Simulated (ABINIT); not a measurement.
# Si2Ru (Fm-3m) in ABINIT: notebook

One crystal, Si2Ru, is run at these levels: LDA, PBE; tasks: relaxation of cell and atoms, single point.

All numbers are computed with ABINIT 10.8.3 (patched build); they aren't measurements. Logs are shortened: lines on timing, memory, paths and dates and some standing lists are left out, and cuts for length are marked. The log counts tension as positive stress, the text compression.

**1. The crystal as given**

The structure is cubic, space group Fm-3m (No. 225). Conventional cell: a = 5.683 Å, b = 5.683 Å, c = 5.683 Å, α = 90.00°, β = 90.00°, γ = 90.00°. Ru (site symmetry m-3m) is surrounded by 8 Si at 2.46 Å. Si (site symmetry -43m) is surrounded by 4 Ru at 2.46 Å.

The cell comes from a database or a generator and needn't be the stable form of this composition.

**2. Relaxation of cell and atoms, LDA**

Contents of run.abi:

```
# Pseudopotentials
pp_dirpath "./"
pseudos "Ru.upf, Si.upf"

# Structure
acell 7.5932909179 7.5932909179 7.5932909179
rprim
     0.0000000000     0.7071067812     0.7071067812
     0.7071067812     0.0000000000     0.7071067812
     0.7071067812     0.7071067812     0.0000000000
ntypat 2
znucl 44 14
natom 3
typat 1 2 2
chkprim 0
chksymtnons 0
tolsym 1.0e-6
xred
            0.0            0.0            0.0
            3/4            3/4            3/4
            1/4            1/4            1/4

# Plane-wave basis
ecut 44.0
ecutsm 0.5

# k points
kptopt 1
ngkpt 6 6 6
nshiftk 1
shiftk 0.0 0.0 0.0

# Exchange and correlation
ixc 7

# Bands and occupations
nband 16
occopt 3
tsmear 0.05 eV

# SCF cycle
nstep 80
tolvrs 1.0e-12

# Output
iomode 3
prteig 0
prtebands 0
prtwf 0
prtden 0

# Relaxation
ionmov 2
optcell 2
ntime 50
tolmxf 2.0e-5
dilatmx 1.08
```

Potentials or basis: PseudoDojo NC SR LDA v0.4 stringent.

Command:

```
abinit run.abi > log 2>&1
```

run.abo:

```text
.Version 10.8.3 of ABINIT
 Symmetries : space group Fm -3 m (#225); Bravais cF (face-center cubic)
================================================================================
 Values of the parameters that define the memory need of the present run
     intxc =       0    ionmov =       2      iscf =       7    lmnmax =       6
     lnmax =       6     mgfft =      50  mpssoang =       3    mqgrid =    3001
     natom =       3  nloc_mem =       1    nspden =       1   nspinor =       1
    nsppol =       1      nsym =      48    n1xccc =    2501    ntypat =       2
    occopt =       3   xclevel =       1
       mpw =        5450          nfft =      125000          nkpt =          16
================================================================================
================================================================================

--------------------------------------------------------------------------------
------------- Echo of variables that govern the present computation ------------
--------------------------------------------------------------------------------
 -outvars: echo values of preprocessed input variables --------
            acell      7.5932909179E+00  7.5932909179E+00  7.5932909179E+00 Bohr
              amu      1.01070000E+02  2.80855000E+01
          chkprim           0
      chksymtnons           0
          dilatmx      1.08000000E+00
             ecut      4.40000000E+01 Hartree
           ecutsm      5.00000000E-01 Hartree
           ionmov           2
              ixc           7
         kptrlatt        6    0    0      0    6    0      0    0    6
          kptrlen      4.55597455E+01
            natom           3
            nband          16
            ngfft          50      50      50
             nkpt          16
            nstep          80
             nsym          48
            ntime          50
           ntypat           2
           occopt           3
          optcell           2
           prtden           0
        prtebands           0
           prteig           0
            prtwf           0
            rprim      0.0000000000E+00  7.0710678120E-01  7.0710678120E-01
                       7.0710678120E-01  0.0000000000E+00  7.0710678120E-01
                       7.0710678120E-01  7.0710678120E-01  0.0000000000E+00
          spgroup         225
           tolmxf      2.00000000E-05
           tolsym      1.00000000E-06
           tolvrs      1.00000000E-12
           tsmear      1.83746611E-03 Hartree
            typat      1  2  2
           xangst      0.0000000000E+00  0.0000000000E+00  0.0000000000E+00
                       4.2619409972E+00  4.2619409972E+00  4.2619409972E+00
                       1.4206469991E+00  1.4206469991E+00  1.4206469991E+00
            xcart      0.0000000000E+00  0.0000000000E+00  0.0000000000E+00
                       8.0539012495E+00  8.0539012495E+00  8.0539012495E+00
                       2.6846337498E+00  2.6846337498E+00  2.6846337498E+00
             xred      0.0000000000E+00  0.0000000000E+00  0.0000000000E+00
                       7.5000000000E-01  7.5000000000E-01  7.5000000000E-01
                       2.5000000000E-01  2.5000000000E-01  2.5000000000E-01
            znucl       44.00000   14.00000

================================================================================

 chkinp: Checking input parameters for consistency.

================================================================================
== DATASET  1 ==================================================================

--- !DatasetInfo
iteration_state: {dtset: 1, }
dimensions: {natom: 3, nkpt: 16, mband: 16, nsppol: 1, nspinor: 1, nspden: 1, mpw: 5450, }
cutoff_energies: {ecut:  44.0, pawecutdg:  -1.0, }
electrons: {nelect:   2.40000000E+01, charge:   0.00000000E+00, occopt:   3.00000000E+00, tsmear:   1.83746611E-03, }
meta: {optdriver: 0, ionmov: 2, optcell: 2, iscf: 7, paral_kgb: 0, }
...

 Exchange-correlation functional for the present dataset will be:
  LDA: Perdew-Wang 92 LSD fit to Ceperley-Alder data - ixc=7
  J.P.Perdew and Y.Wang, PRB 45, 13244 (1992)

 Real(R)+Recip(G) space primitive vectors, cartesian coordinates (Bohr,Bohr^-1):
 R(1)=  0.0000000  5.3692675  5.3692675  G(1)= -0.0931226  0.0931226  0.0931226
 R(2)=  5.3692675  0.0000000  5.3692675  G(2)=  0.0931226 -0.0931226  0.0931226
 R(3)=  5.3692675  5.3692675  0.0000000  G(3)=  0.0931226  0.0931226 -0.0931226
 Unit cell volume ucvol=  3.0958159E+02 bohr^3
 Angles (23,13,12)=  6.00000000E+01  6.00000000E+01  6.00000000E+01 degrees

 getcut: wavevector=  0.0000  0.0000  0.0000  ngfft=  50  50  50
         ecut(hartree)=     51.322   => boxcut(ratio)=   2.04267

--- Pseudopotential description ------------------------------------------------
- pspini: atom type   1  psp file is ./Ru.upf
  44.00000  16.00000  180309                  znucl, zion, pspdat
12 -1012 2 -1 1548                            pspcod,pspxc,lmax,lloc,mmax
     nproj     2     2     2

- pspini: atom type   2  psp file is ./Si.upf
  14.00000   4.00000  180309                  znucl, zion, pspdat
12 -1012 2 -1 1510                            pspcod,pspxc,lmax,lloc,mmax
     nproj     2     2     2

   8.07481633E+02                                ecore*ucvol(ha*bohr**3)
--------------------------------------------------------------------------------

================================================================================

=== [ionmov= 2] Broyden-Fletcher-Goldfarb-Shanno method (forces)
================================================================================

--- Iteration: ( 1/50) Internal Cycle: (1/1)
--------------------------------------------------------------------------------

---SELF-CONSISTENT-FIELD CONVERGENCE--------------------------------------------

--- !BeginCycle
iteration_state: {dtset: 1, itime: 1, icycle: 1, }
solver: {iscf: 7, nstep: 80, nline: 4, wfoptalg: 0, }
tolerances: {tolvrs: 1.00E-12, }
...

     iter   Etot(hartree)      deltaE(h)  residm     vres2
 ETOT  1  -109.51899237920    -1.095E+02 1.113E-01 4.354E+02
 ETOT  2  -109.30566059137     2.133E-01 2.951E-02 3.410E+03
 ETOT  3  -109.67978753608    -3.741E-01 4.462E-03 9.897E+01
 ETOT  4  -109.68683023379    -7.043E-03 2.580E-02 3.588E+01
 ETOT  5  -109.69026580499    -3.436E-03 2.831E-03 2.538E+00
 ETOT  6  -109.69054189243    -2.761E-04 2.244E-03 1.183E-04
 ETOT  7  -109.69054164693     2.455E-07 3.103E-03 3.571E-03
 ETOT  8  -109.69054201799    -3.711E-07 3.057E-03 7.142E-06
 ETOT  9  -109.69054201890    -9.105E-10 4.247E-03 4.228E-07
 ETOT 10  -109.69054201895    -4.945E-11 2.812E-03 2.865E-08
 ETOT 11  -109.69054201896    -4.519E-12 2.058E-03 1.398E-11
 ETOT 12  -109.69054201896    -2.231E-12 1.321E-03 1.095E-13

 At SCF step   12       vres2   =  1.10E-13 < tolvrs=  1.00E-12 =>converged.

 Cartesian components of stress tensor (hartree/bohr^3)
  sigma(1 1)=  2.60066087E-04  sigma(3 2)=  0.00000000E+00
  sigma(2 2)=  2.60066087E-04  sigma(3 1)=  0.00000000E+00
  sigma(3 3)=  2.60066087E-04  sigma(2 1)=  0.00000000E+00
[... 362 lines left out ...]
  0.00000000000000E+00  0.00000000000000E+00  0.00000000000000E+00
  7.50000000000000E-01  7.50000000000000E-01  7.50000000000000E-01
  2.50000000000000E-01  2.50000000000000E-01  2.50000000000000E-01
 Cartesian forces (fcart) [Ha/bohr]; max,rms= 0.00000E+00 0.00000E+00 (free atoms)
 -0.00000000000000E+00 -0.00000000000000E+00 -0.00000000000000E+00
 -0.00000000000000E+00 -0.00000000000000E+00 -0.00000000000000E+00
 -0.00000000000000E+00 -0.00000000000000E+00 -0.00000000000000E+00
 Gradient of E wrt nuclear positions in reduced coordinates (gred)
  0.00000000000000E+00  0.00000000000000E+00  0.00000000000000E+00
  0.00000000000000E+00  0.00000000000000E+00  0.00000000000000E+00
  0.00000000000000E+00  0.00000000000000E+00  0.00000000000000E+00
 Scale of Primitive Cell (acell) [bohr]
  7.47725963875772E+00  7.47725963875772E+00  7.47725963875772E+00
 Real space primitive translations (rprimd) [bohr]
  0.00000000000000E+00  5.28722099525806E+00  5.28722099525806E+00
  5.28722099525806E+00  0.00000000000000E+00  5.28722099525806E+00
  5.28722099525806E+00  5.28722099525806E+00  0.00000000000000E+00
 Unitary Cell Volume (ucvol) [Bohr^3]=  2.95605415401292E+02
 Angles (23,13,12)= [degrees]
  6.00000000000000E+01  6.00000000000000E+01  6.00000000000000E+01
 Lengths [Bohr]
  7.47725963875772E+00  7.47725963875772E+00  7.47725963875772E+00
 Stress tensor in cartesian coordinates (strten) [Ha/bohr^3]
 -1.19571901800036E-07  0.00000000000000E+00  0.00000000000000E+00
  0.00000000000000E+00 -1.19571901800036E-07  0.00000000000000E+00
  0.00000000000000E+00  0.00000000000000E+00 -1.19571901801771E-07
 Total energy (etotal) [Ha]= -1.09692420080136E+02

 Difference of energy with previous step (new-old):
           Absolute (Ha)=-6.66148E-07
           Relative     =-6.07287E-09

 At Broyd/MD step   4, gradients are converged :
  max grad (force/stress) = 1.1957E-05 < tolmxf= 2.0000E-05 ha/bohr (free atoms)

================================================================================

 ----iterations are completed or convergence reached----

 Mean square residual over all n,k,spin=   32.970E-08; max=  84.303E-06
 reduced coordinates (array xred) for    3 atoms
       0.000000000000      0.000000000000      0.000000000000
       0.750000000000      0.750000000000      0.750000000000
       0.250000000000      0.250000000000      0.250000000000
 rms dE/dt=  0.0000E+00; max dE/dt=  0.0000E+00; dE/dt below (all hartree)
    1       0.000000000000      0.000000000000      0.000000000000
    2       0.000000000000      0.000000000000      0.000000000000
    3       0.000000000000      0.000000000000      0.000000000000

 cartesian coordinates (angstrom) at end:
    1      0.00000000000000     0.00000000000000     0.00000000000000
    2      4.19681528670050     4.19681528670050     4.19681528670050
    3      1.39893842890017     1.39893842890017     1.39893842890017

 cartesian forces (hartree/bohr) at end:
    1     -0.00000000000000    -0.00000000000000    -0.00000000000000
    2     -0.00000000000000    -0.00000000000000    -0.00000000000000
    3     -0.00000000000000    -0.00000000000000    -0.00000000000000
 frms,max,avg= 0.0000000E+00 0.0000000E+00   0.000E+00  0.000E+00  0.000E+00 h/b

 cartesian forces (eV/Angstrom) at end:
    1     -0.00000000000000    -0.00000000000000    -0.00000000000000
    2     -0.00000000000000    -0.00000000000000    -0.00000000000000
    3     -0.00000000000000    -0.00000000000000    -0.00000000000000
 frms,max,avg= 0.0000000E+00 0.0000000E+00   0.000E+00  0.000E+00  0.000E+00 e/A
 length scales=  7.477259638758  7.477259638758  7.477259638758 bohr
              =  3.956795398151  3.956795398151  3.956795398151 angstroms
 Fermi (or HOMO) energy (hartree) =   0.38546   Average Vxc (hartree)=  -0.43713
 Eigenvalues (hartree) for nkpt=  16  k points:
 kpt#   1, nband= 16, wtk=  0.00463, kpt=  0.0000  0.0000  0.0000 (reduced coord)
  -2.26379   -1.16750   -1.16750   -1.16750   -0.06736    0.19531    0.19531    0.19531
   0.29999    0.29999    0.34263    0.54717    0.54717    0.54717    0.55733    0.55733
      occupation numbers for kpt#   1
   2.00000    2.00000    2.00000    2.00000    2.00000    2.00000    2.00000    2.00000
   2.00000    2.00000    2.00000    0.00000    0.00000    0.00000    0.00000    0.00000
 prteigrs : prtvol=0 or 1, do not print more k-points.

--- !EnergyTerms
iteration_state     : {dtset: 1, itime: 4, icycle: 1, }
comment             : Components of total free energy in Hartree
kinetic             :  3.60852927101300E+01
hartree             :  2.79129413254135E+01
xc                  : -2.02861008983665E+01
Ewald energy        : -7.37914747362901E+01
psp_core            :  2.73161989371611E+00
local_psp           : -9.11202180116715E+01
non_local_psp       :  8.77624545754493E+00
internal            : -1.09691694259524E+02
'-kT*entropy'       : -7.25820612427971E-04
total_energy        : -1.09692420080136E+02
total_energy_eV     : -2.98488281105698E+03
band_energy         : -7.93480549783461E+00
...

 Cartesian components of stress tensor (hartree/bohr^3)
  sigma(1 1)= -1.19571902E-07  sigma(3 2)=  0.00000000E+00
  sigma(2 2)= -1.19571902E-07  sigma(3 1)=  0.00000000E+00
  sigma(3 3)= -1.19571902E-07  sigma(2 1)=  0.00000000E+00

-Cartesian components of stress tensor (GPa)         [Pressure=  3.5179E-03 GPa]
- sigma(1 1)= -3.51792681E-03  sigma(3 2)=  0.00000000E+00
- sigma(2 2)= -3.51792681E-03  sigma(3 1)=  0.00000000E+00
- sigma(3 3)= -3.51792681E-03  sigma(2 1)=  0.00000000E+00

== END DATASET(S) ==============================================================
================================================================================

 -outvars: echo values of variables after computation  --------
            acell      7.4772596388E+00  7.4772596388E+00  7.4772596388E+00 Bohr
           etotal     -1.0969242008E+02
            fcart     -0.0000000000E+00 -0.0000000000E+00 -0.0000000000E+00
                      -0.0000000000E+00 -0.0000000000E+00 -0.0000000000E+00
                      -0.0000000000E+00 -0.0000000000E+00 -0.0000000000E+00
            rprim      0.0000000000E+00  7.0710678119E-01  7.0710678119E-01
                       7.0710678119E-01  0.0000000000E+00  7.0710678119E-01
                       7.0710678119E-01  7.0710678119E-01  0.0000000000E+00
           strten     -1.1957190180E-07 -1.1957190180E-07 -1.1957190180E-07
                       0.0000000000E+00  0.0000000000E+00  0.0000000000E+00
           xangst      0.0000000000E+00  0.0000000000E+00  0.0000000000E+00
                       4.1968152867E+00  4.1968152867E+00  4.1968152867E+00
                       1.3989384289E+00  1.3989384289E+00  1.3989384289E+00
             xred      0.0000000000E+00  0.0000000000E+00  0.0000000000E+00
                       7.5000000000E-01  7.5000000000E-01  7.5000000000E-01
                       2.5000000000E-01  2.5000000000E-01  2.5000000000E-01
 Calculation completed.
```

Run time: 3.2 min. Hardware: 1 thread of Arm Neoverse V2, shared host; peak memory 0.11 GiB.

Results:

| Property | Result |
| --- | --- |
| Free energy | -2984.8828 eV |
| Relaxed volume | 14.60 Å³/atom |
| Relaxed cell | a = 3.957 Å, b = 3.957 Å, c = 3.957 Å, α = 60.00°, β = 60.00°, γ = 60.00° |
| Space group after relaxing (to 0.05 Å) | Fm-3m (No. 225) |
| Energy gained by relaxing | 17.0 meV/atom |
| Ionic steps | 4 |
| Pressure after relaxing | 0.0 GPa |
| Band gap on the k mesh | none (metal or under the smearing width) |

The path:
```
step  energy change (eV)  largest force (eV/Å)  pressure (GPa)  volume (Å³)
   1              0.0000                0.0000           -7.65        45.88
   2             -0.0388                0.0000           -3.91        44.81
   3             -0.0511                0.0000            0.15        43.77
   4             -0.0511                0.0000            0.00        43.80
```

Final structure:
```
Ru Si
1.0
     0.00000    2.79788    2.79788
     2.79788    0.00000    2.79788
     2.79788    2.79788    0.00000
Ru Si
1 2
Direct
  0.00000 0.00000 0.00000
  0.75000 0.75000 0.75000
  0.25000 0.25000 0.25000
```

**3. Single point, LDA (cell relaxed)**

Contents of run.abi:

```
# Pseudopotentials
pp_dirpath "./"
pseudos "Ru.upf, Si.upf"

# Structure
acell 3*1.0 Angstrom
rprim
     0.0000000000     2.7978768600     2.7978768600
     2.7978768600     0.0000000000     2.7978768600
     2.7978768600     2.7978768600     0.0000000000
ntypat 2
znucl 44 14
natom 3
typat 1 2 2
xred
     0.0000000000     0.0000000000     0.0000000000
     0.7500000000     0.7500000000     0.7500000000
     0.2500000000     0.2500000000     0.2500000000
chkprim 0
chksymtnons 0
tolsym 1.0e-6

# Plane-wave basis
ecut 44.0

# k points
kptopt 1
ngkpt 6 6 6
nshiftk 1
shiftk 0.0 0.0 0.0

# Exchange and correlation
ixc 7

# Bands and occupations
nband 16
occopt 3
tsmear 0.05 eV

# SCF cycle
nstep 100
tolvrs 1.0e-10

# Output
iomode 3
prtwf 0
prtden 0
prteig 0
prtebands 0
enunit 2
```

Potentials or basis: PseudoDojo NC SR LDA v0.4 stringent.

Command:

```
abinit run.abi > log 2>&1
```

Run time: 37 s. Hardware: 1 thread of Arm Neoverse V2, shared host; peak memory 0.09 GiB.

The run converged. Its results:

```
Free energy                                           : -2984.8828 eV
Pressure                                              : 0.0 GPa
Band gap on the k mesh                                : none (metal or under the smearing width)
Valence electrons inside the program's atomic spheres : Ru 13.09; Si 1.76
```

Levels at points of the mesh, in eV from the Fermi level:
```tsv
k point	band 10	band 11	band 12	band 13	band 14	band 15
(0.00, 0.00, 0.00)	-2.33	-1.17	4.40	4.40	4.40	4.68
(0.50, 0.00, 0.00)	-1.86	-1.86	-0.14	-0.14	1.57	5.32
(0.50, 0.50, 0.00)	-2.47	-2.47	-1.68	-1.34	3.40	4.79
```

**4. Single point, PBE (cell strained at random)**

Contents of run.abi:

```
# Pseudopotentials
pp_dirpath "./"
pseudos "Ru.upf, Si.upf"

# Structure
acell 4.0915141897 4.0086012633 4.0712067666 Angstrom
rprim
     0.0080268572     0.7147571448     0.6993266716
     0.7094843845     0.0174796632     0.7045043432
     0.7017147897     0.7123190165     0.0140702753
ntypat 2
znucl 44 14
natom 3
typat 1 2 2
xcart
     0.0000000000     0.0000000000     0.0000000000
     4.3002810000     4.4208795000     4.3069987500
     1.4334270000     1.4736265000     1.4356662500 Angstrom
chkprim 0
chksymtnons 0
tolsym 1.0e-6

# Plane-wave basis
ecut 38.0

# k points
kptopt 1
ngkpt 6 6 6
nshiftk 1
shiftk 0.0 0.0 0.0

# Exchange and correlation
ixc 11

# Bands and occupations
nband 16
occopt 3
tsmear 0.00183747

# SCF cycle
nstep 100
tolvrs 1.0e-10

# Output
iomode 3
prtwf 0
prteig 0
prtebands 0
enunit 2
prtden 1
prtvha 1
prtvclmb 1
prtpot 1
prtelf 1
```

Potentials or basis: PseudoDojo NC SR PBE v0.4 stringent.

Command:

```
abinit run.abi > log 2>&1
```

It took 3.8 min on 1 thread of Arm Neoverse V2, shared host; peak memory 0.17 GiB.

Results (log left out):

| Item | Value |
| --- | --- |
| Free energy | -2981.5679 eV |
| Pressure | -0.3 GPa |
| Largest force | 0.426 eV/Å |
| Band gap on the k mesh | none (metal or under the smearing width) |
| Valence electrons inside the program's atomic spheres | Ru 13.06; Si 1.70 |

Forces on the atoms (eV/Å):
```
Ru   0.000  0.000  0.000
Si   0.383  0.065  0.173
Si  -0.383 -0.065 -0.173
```

Stress tensor (GPa, compression positive):
```
-0.22 -1.74 -0.45
-1.74 -0.29 -3.68
-0.45 -3.68 -0.35
```

Levels at points of the mesh, in eV from the Fermi level:
| k point | band 10 | band 11 | band 12 | band 13 | band 14 | band 15 |
| --- | --- | --- | --- | --- | --- | --- |
| (0.00, 0.00, 0.00) | -2.07 | -1.37 | 4.11 | 4.15 | 4.52 | 4.61 |
| (0.50, 0.00, 0.00) | -1.70 | -1.65 | -0.19 | -0.01 | 1.64 | 4.80 |
| (0.00, 0.50, 0.00) | -1.68 | -1.67 | -0.35 | -0.14 | 1.48 | 4.82 |
| (0.50, 0.50, 0.00) | -2.37 | -2.18 | -1.49 | -1.23 | 3.06 | 4.71 |
| (0.00, 0.00, 0.50) | -1.68 | -1.66 | -0.26 | -0.12 | 1.52 | 4.83 |
| (0.50, 0.00, 0.50) | -2.35 | -2.27 | -1.62 | -1.20 | 3.18 | 4.80 |
| (0.00, 0.50, 0.50) | -2.45 | -2.12 | -1.55 | -1.20 | 3.08 | 4.77 |
| (0.50, 0.50, 0.50) | -1.72 | -1.66 | -0.01 | 0.07 | 1.77 | 4.84 |

(Part 1 of 2 ends here.)
